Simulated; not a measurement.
# Hf: response to strain

Aim: deform Hf (equal xx and yy strain of -2 %) and compute stress, forces and field gradients with LAPW, PAW and all-electron datasets made for the crystal.

Method: DFT PBEsol, scalar-relativistic.

## (1) The structure to begin with

The structure is cubic, space group Im-3m (No. 229). Conventional cell: a = 3.610 Å, b = 3.610 Å, c = 3.610 Å, α = 90.00°, β = 90.00°, γ = 90.00°. Around Hf (site symmetry m-3m) lie 8 Hf at 3.13 Å.

As a file:

```
CELL_PARAMETERS angstrom
-1.80500 1.80500 1.80500
1.80500 -1.80500 1.80500
1.80500 1.80500 -1.80500
ATOMIC_POSITIONS crystal
Hf 0.00000 0.00000 0.00000
```

## (2) The deformed structure

Space group Im-3m before, I4/mmm after.

## (3) LAPW, all electrons

input.yaml reads:

```yaml
crystal:
  lattice:
    - [-1.7689, 1.7689, 1.805]
    - [1.7689, -1.7689, 1.805]
    - [1.7689, 1.7689, -1.805]
  atoms:
    - { symbol: Hf, position: [0.0, 0.0, 0.0] }
kpoints:
  mp_grid: { grid: [16, 16, 16] }
  band_path:
    path:
      - [0.0, 0.0, 0.0]
      - [0.0, 0.0, 0.5]
      - [0.25, 0.25, 0.25]
      - [0.0, 0.5, 0.0]
      - [0.0, 0.0, 0.0]
      - [0.5, 0.5, -0.5]
      - [0.4901, 0.5099, -0.4901]
      - [-0.4901, 0.4901, 0.4901]
      - [0.0, 0.0, 0.0]
    npoints: 5
scf:
  occupations: { method: fermi_dirac, width: 0.08 }
hamiltonian:
  xc: pbesol
  pseudopotentials: { kind: all_electron, lapw: { basis_error: 0.001 } }
output:
  forces: true
  stress: true
  eigenvalues: true
```

Started as:

```bash
$ dft run input.yaml --threads 1 --pin off --max-ram 3072MiB --backend cpu --events-out ev --progress --plain --runs-dir out
```

Standard output, cut to the lines that bear on the results:

```text
LAPW: plane waves up to 7.616 Å⁻¹, error target 1.0e-3 eV per atom; small_component_spin mean_spin; Hf in spheres of 1.542 Å, 36 of its electrons in bands, Dirac shells []
[...]
Pseudopotentials: kind: all_electron
Pseudopotential: Hf, LAPW, valence charge 36, Koelling and Harmon's equation, gaussian nucleus
Functional definition: PBEsol
[...]
Crystal: 1 atoms, lattice volume = 22.591 Å³
Basis set: ecut = 220.9761643331096 eV, 177 PW (Γ), exchange–correlation at level 2
Bands: 22, of which v1, the nominal top of the filled ones, is band 18 counted from 1 (17 counted from 0)
Symmetry: 16 space group operations
Space group: I4/mmm (ITA 139), of the structure as read, at distance tolerance 2.8e-5 Å
k-points: 349 of 4096
[...]
SCF iter   1: F=—  HF=-410126.875370 eV  |F-HF|=—  |Δ(HF+E_count)|=         —  Δρ=1.95e-2  dr2=7.60e-2  ethr=2.10e-4  ⟨swp⟩=2.8  Hψ=48805  notcnv=0
[...]
SCF iter   8: F=-410126.761618 eV  HF=-410126.761618 eV  |F-HF|=3.78e-9  |Δ(HF+E_count)|=   3.66e-8  Δρ=9.05e-6  dr2=1.05e-8  ethr=1.54e-9  ⟨swp⟩=2.0  Hψ=23226  notcnv=0
[...]
NSCF: frozen V_eff on 41 k-points
SCF converged after 8 iterations
Free energy (F): -410126.761618 eV
[...]
E sigma→0 (E₀):  -410126.741117 eV
Entropy (-TS):   -0.041002 eV (-41.002 meV/atom)
Fermi energy:    19.503393 eV
[...]
--- Forces (eV/Å), atoms counted from 1 ---
  atom   1  Hf    -0.00000000     0.00000000     0.00000000
[...]
--- Stress (GPa, compression-positive) ---
       -5.874720       0.000000      -0.000000
        0.000000      -5.874720      -0.000000
       -0.000000      -0.000000      -5.120434
  P = ⅓ Tr σ = -5.6233 GPa (-56.233 kbar)
--- Band table (eV; the first three rows and the last of 349) ---
  k-point 0: bands = ["-181.2816", "-181.2813", "-181.2812", "-181.2797", "-181.2797", "-42.0346", "-10.3079", "-10.3070", "-10.3070", "7.9901", "7.9914", "7.9914", "8.0584", "8.0626", "8.0626", "8.0914", "12.5006", "20.9265", "20.9265", "21.1438", "23.6069", "23.9087"]
[...]
```

Wall time 18 s (1 thread of Intel Xeon 6975P-C (Granite Rapids), shared host); peak memory 0.55 GiB.

In short: pressure -5.62 GPa; no gap.

## (4) PAW with frozen cores

input.yaml reads:

```yaml
crystal:
  lattice:
    - [-1.7689, 1.7689, 1.805]
    - [1.7689, -1.7689, 1.805]
    - [1.7689, 1.7689, -1.805]
  atoms:
    - { symbol: Hf, position: [0.0, 0.0, 0.0] }
kpoints:
  mp_grid: { grid: [16, 16, 16] }
scf:
  occupations: { method: fermi_dirac, width: 0.08 }
hamiltonian:
  xc: pbesol
  pseudopotentials: { kind: paw }
output:
  forces: true
  stress: true
  eigenvalues: true
  efg: { contact_densities: true }
```

Started as:

```bash
$ dft run input.yaml --threads 1 --pin off --max-ram 3072MiB --backend cpu --events-out ev --progress --plain --runs-dir out
```

Standard output, cut to the lines that bear on the results:

```text
Hf: output.efg is read without spin–orbit coupling, which moves field gradients at and beside such atoms by some per cent and up to a factor of two; PAW files take it under magnetization.noncollinear and magnetization.spin_orbit
[...]
Pseudopotentials: kind: paw
Pseudopotential: Hf, paw, valence charge 26, recommended cutoff 420 eV (normal)
[... 1 set-up line as earlier in the session ...]
[...]
Crystal: 1 atoms, lattice volume = 22.591 Å³
Basis set: ecut = 420 eV, 431 PW (Γ), exchange–correlation on 48×48×48 points (8 copies of the dense FFT grid, shifted against one another)
Bands: 17, of which v1, the nominal top of the filled ones, is band 13 counted from 1 (12 counted from 0)
[... 2 set-up lines as earlier in the session ...]
k-points: 349 of 4096
[...]
SCF converged after 6 iterations
Free energy (F): -15597.855097 eV
[...]
E sigma→0 (E₀):  -15597.834592 eV
Entropy (-TS):   -0.041009 eV (-41.009 meV/atom)
Fermi energy:    19.188287 eV
[...]
--- Forces (eV/Å), atoms counted from 1 ---
  atom   1  Hf     0.00000000    -0.00000000     0.00000000
[...]
--- Stress (GPa, compression-positive) ---
       -5.898636      -0.000000       0.000000
       -0.000000      -5.898636       0.000000
        0.000000       0.000000      -5.142220
  P = ⅓ Tr σ = -5.6465 GPa (-56.465 kbar)
--- PAW observables at the nuclei: V_zz in 10²¹ V/m², potentials from the cell's mean, atoms counted from 1 ---
  atom   1  Hf V_zz =    +0.098599   η = 0.0000   by run symmetry: allowed
            electrostatic potential = -14183.251193 V   contact ρ = 7519135.081431 e/Å³
--- Band table (eV; the first three rows and the last of 349) ---
  k-point 0: bands = ["-42.3454", "-10.6220", "-10.6211", "-10.6211", "7.6823", "7.6836", "7.6836", "7.7509", "7.7550", "7.7550", "7.7835", "12.1863", "20.6118", "20.6118", "20.8292", "23.2926", "23.5944"]
[...]
```

Wall time 4.2 s (1 thread of Intel Xeon 6975P-C (Granite Rapids), shared host); peak memory 0.49 GiB.

Read from it: pressure -5.65 GPa; no gap; Vzz Hf 0.10 (η = 0.00) (10²¹ V/m²).

## (5) Datasets made for this crystal

Changes to input.yaml since step 4:

```diff
@@ -13,3 +13,3 @@
   xc: pbesol
-  pseudopotentials: { kind: paw }
+  pseudopotentials: { kind: all_electron, datasets: crystal }
 output:
```

Started as:

```bash
$ dft run input.yaml --threads 1 --pin off --max-ram 3072MiB --backend cpu --events-out ev --progress --plain --runs-dir out
```

Standard output, cut to the lines that bear on the results:

```text
[...]
band count auto-derived: 18 (N_el = 26.0; filled up to band 13; 17 by the electrons, moments and atoms)
Hf: output.efg is read without spin–orbit coupling, which moves field gradients at and beside such atoms by some per cent and up to a factor of two; PAW files take it under magnetization.noncollinear and magnetization.spin_orbit
[...]
[... 1 set-up line as earlier in the session ...]
Pseudopotential: Hf, paw, valence charge 26, recommended cutoff 400 eV (normal), Koelling and Harmon's equation, gaussian nucleus
[... 1 set-up line as earlier in the session ...]
[...]
Crystal: 1 atoms, lattice volume = 22.591 Å³
Basis set: ecut = 400 eV, 389 PW (Γ), exchange–correlation on 48×48×48 points (8 copies of the dense FFT grid, shifted against one another)
Bands: 18, of which v1, the nominal top of the filled ones, is band 13 counted from 1 (12 counted from 0)
[... 1 set-up line as earlier in the session ...]
[...]
Fermi energy:    19.503397 eV
[...]
  The terms above E_closure are by the made datasets' own strengths, without shells solved beside the bands.
--- Forces (eV/Å), atoms counted from 1 ---
  atom   1  Hf    -0.00000000    -0.00000000     0.00000000
[...]
--- Stress (GPa, compression-positive) ---
       -5.876378       0.000000       0.000000
        0.000000      -5.876378       0.000000
        0.000000       0.000000      -5.121793
  P = ⅓ Tr σ = -5.6248 GPa (-56.248 kbar)
--- PAW observables at the nuclei: V_zz in 10²¹ V/m², potentials from the cell's mean, atoms counted from 1 ---
  atom   1  Hf V_zz =    +0.109896   η = 0.0000   by run symmetry: allowed
            electrostatic potential = -14180.557375 V   contact ρ = 7515622.504412 e/Å³
--- Band table (eV; the first three rows and the last of 349) ---
  k-point 0: bands = ["-42.0346", "-10.3079", "-10.3069", "-10.3069", "7.9902", "7.9915", "7.9915", "8.0585", "8.0627", "8.0627", "8.0914", "12.5006", "20.9265", "20.9265", "21.1438", "23.6069"]
[...]
```

It took 16 s on 1 thread of Intel Xeon 6975P-C (Granite Rapids), shared host; peak memory 0.75 GiB.

Result: pressure -5.62 GPa; no gap; Vzz Hf 0.11 (η = 0.00) (10²¹ V/m²).

## (6) Side by side

Stress (GPa, compression positive):

```csv
method,xx,yy,zz,yz,xz,xy
LAPW,-5.87,-5.87,-5.12,0.00,0.00,0.00
PAW,-5.90,-5.90,-5.14,0.00,0.00,0.00
crystal datasets,-5.88,-5.88,-5.12,0.00,0.00,0.00
```

| method | pressure (GPa) | Vzz Hf (10²¹ V/m²) | SCF cycles, all passes |
| --- | --- | --- | --- |
| LAPW | -5.62 | – | 8 |
| PAW | -5.65 | 0.10 | 6 |
| crystal datasets | -5.62 | 0.11 | 9 |

## (7) What came out

| quantity | value |
| --- | --- |
| pressure | LAPW -5.62, PAW -5.65, crystal datasets -5.62 GPa |
| largest shear or deviatoric stress (LAPW) | 0.50 GPa |

The largest part of the stress beyond the pressure is 0.50 GPa in size, in the zz component. No run of the undeformed cell stands beside it, so the pressure holds what the given cell had before the change. PAW: stress within 0.02 GPa of LAPW. Crystal datasets: stress within 0.01 GPa of LAPW. Spin-orbit coupling is left out, though the cell holds Hf; in elements this heavy it can shift bands and gaps by tenths of an eV.
